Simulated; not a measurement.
# LaZn3 (P6_3/mmc): scan of one input key

A script is to give a scan of one input key; the system is LaZn3 (P6_3/mmc).

Computed with an electronic-structure code through its Python package. Level of theory: DFT LDA, plane waves, PAW.

### 1 The structure

The structure is hexagonal, space group P6_3/mmc (No. 194). The conventional cell has a = 6.742 Å, b = 6.742 Å, c = 4.301 Å, α = 90.00°, β = 90.00°, γ = 120.00°. Around La (site symmetry -6m2) lie 12 Zn at 3.17 to 3.39 Å. 

No structure file is read: the coordinates are typed or built in the script.

### 2 The script

Input file lazn3_edit.py:

```python
# -*- coding: utf-8 -*-
"""Keys set on an Input object, for LaZn3."""

import dft
from tabulate import tabulate


def main():
    system = (
        dft.Lattice.of([6.741744, 0.0, 0.0], [-3.370872, 5.838522, 0.0], [0.0, 0.0, 4.301297])
        .atom("La", [2 / 3, 1 / 3, 0.25])
        .atom("La", [1 / 3, 2 / 3, 0.75])
        .atom("Zn", [0.73188, 0.86594, 0.25])
        .atom("Zn", [0.13406, 0.86594, 0.25])
        .atom("Zn", [0.13406, 0.26812, 0.25])
        .atom("Zn", [0.26812, 0.13406, 0.75])
        .atom("Zn", [0.86594, 0.13406, 0.75])
        .atom("Zn", [0.86594, 0.73188, 0.75])
    )

    model = (
        system.calculation()
        .occupations(dft.OccupationsMethod.COLD, width=0.1)
        .pseudopotentials("paw")
        .functional("LDA")
        .kpoints(length=20)
        .band_table()
    )
    typed = model.input()
    rows = []
    for value in [2, 5, 10]:
        edited = typed.set(dft.key.scf.mixing.ndim, value)
        report = dft.Session.from_dict(edited).plan().execute().report
        rows.append((value, report["free_energy_ev"], report["n_iterations"], len(report["eigenvalues_ev"][0]) if "eigenvalues_ev" in report else 0))
    print(tabulate(rows, headers=["history", "F eV", "iterations", "bands listed"], floatfmt=".4f", tablefmt="github"))
    print(edited.to_yaml())


if __name__ == "__main__":
    main()
```

### 3 Launch

Run with:

```sh
> python lazn3_edit.py
```

Log:

```text
DeckWarning: basis.ecutwfc = 420 eV, auto-derived from the records' recommended cutoffs: set by La (normal level)
|   history |        F eV |   iterations |   bands listed |
|-----------|-------------|--------------|----------------|
|         2 | -31631.7483 |           13 |             57 |
|         5 | -31631.7483 |            7 |             57 |
|        10 | -31631.7483 |            7 |             57 |
crystal:
  lattice:
    - [6.741744, 0.0, 0.0]
    - [-3.370872, 5.838522, 0.0]
    - [0.0, 0.0, 4.301297]
  atoms:
    - { symbol: La, position: [0.6666666666666666, 0.3333333333333333, 0.25] }
    - { symbol: La, position: [0.3333333333333333, 0.6666666666666666, 0.75] }
    - { symbol: Zn, position: [0.73188, 0.86594, 0.25] }
    - { symbol: Zn, position: [0.13406, 0.86594, 0.25] }
    - { symbol: Zn, position: [0.13406, 0.26812, 0.25] }
    - { symbol: Zn, position: [0.26812, 0.13406, 0.75] }
    - { symbol: Zn, position: [0.86594, 0.13406, 0.75] }
    - { symbol: Zn, position: [0.86594, 0.73188, 0.75] }
kpoints:
  mp_grid:
    grid: [3, 3, 5]
hamiltonian:
  xc: lda
  pseudopotentials:
    kind: paw
scf:
  occupations:
    method: cold
    width: 0.1
  mixing:
    ndim: 10
output:
  eigenvalues: true
```

(Warnings from the package without file and line, repeats left out.)

Run time: 9.9 s. Hardware: 1 thread of Intel Xeon 6975P-C (Granite Rapids), shared host; peak memory 0.53 GiB.

### 4 The engine's runs

The 3 runs, in the order started:

| run | scf.mixing.ndim | energy from run 3 (meV/atom) | SCF cycles | CPU time (s) |
| --- | --- | --- | --- | --- |
| 1 | 2 | 0.00 | 13 | 3.7 |
| 2 | 5 | 0.00 | 7 | 2.6 |
| 3 | 10 | 0.00 | 7 | 2.7 |

Energies are free energies F = E - TS of the smeared occupations. 

### 5 What came out

```
                              quantity           value
                         runs compared               3
       last run but one, from the last  -0.00 meV/atom
within 5 meV/atom of the last run from               2
```

**Reading.** This key steers the way to self-consistency, not the converged energy. What to keep in mind:
- The mesh is modest for a metal, so energies can be off by several to tens of meV an atom and pressures by half a GPa or more; differences at equal mesh fare better.
- The structure comes from a database of computed cells and needn't be a stable or known phase.
